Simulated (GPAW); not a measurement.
The system is HfB.

```
Hf B
1.0
     0.00000    2.31000    2.31000
     2.31000    0.00000    2.31000
     2.31000    2.31000    0.00000
Hf B
1 1
Direct
  0.50000 0.50000 0.50000
  0.00000 0.00000 0.00000
```

Base run:

| Quantity | Value |
| --- | --- |
| Program | GPAW 26.7.0 |
| Functional | r2SCAN |
| Potentials or basis | GPAW PAW data sets (gpaw-data 1.2.1) |
| Cutoff | 800 eV |
| Basis | pw |
| k mesh | 10 × 10 × 10 |
| Occupations | fermi-dirac, width 0.05 eV |
| Spin | no spin polarisation |

Its results: band gap on the k mesh none (metal or under the smearing width); pressure 31.4 GPa.

Task: After a change of settings the same cell gave: band gap on the k mesh none (metal or under the smearing width); pressure 39.1 GPa. Which change was it?
A. functional from r2SCAN to PBE
B. hubbard terms from none to Hf d U = 2 eV
C. hubbard terms from none to Hf d U = 6 eV

Result: B.

Caveats: the pressure on the cell as given is tens of GPa; the PAW data sets were made with another functional, which shifts forces and pressure a little; U without spin polarisation on a metal has little footing (some runs); the U is typed as a test and isn't derived for this compound (some runs).

Not every run made on this cell is shown here.

Wall times with 2 atoms in the input: PBE single point, 19 s; r2SCAN single point, 65 s; r2SCAN+U single point (6 runs), 66 to 72 s each. They ran on one thread of Arm Neoverse V2. The times give a sense of scale, and aren't a controlled comparison. The hosts were shared with other jobs, which can slow a run.
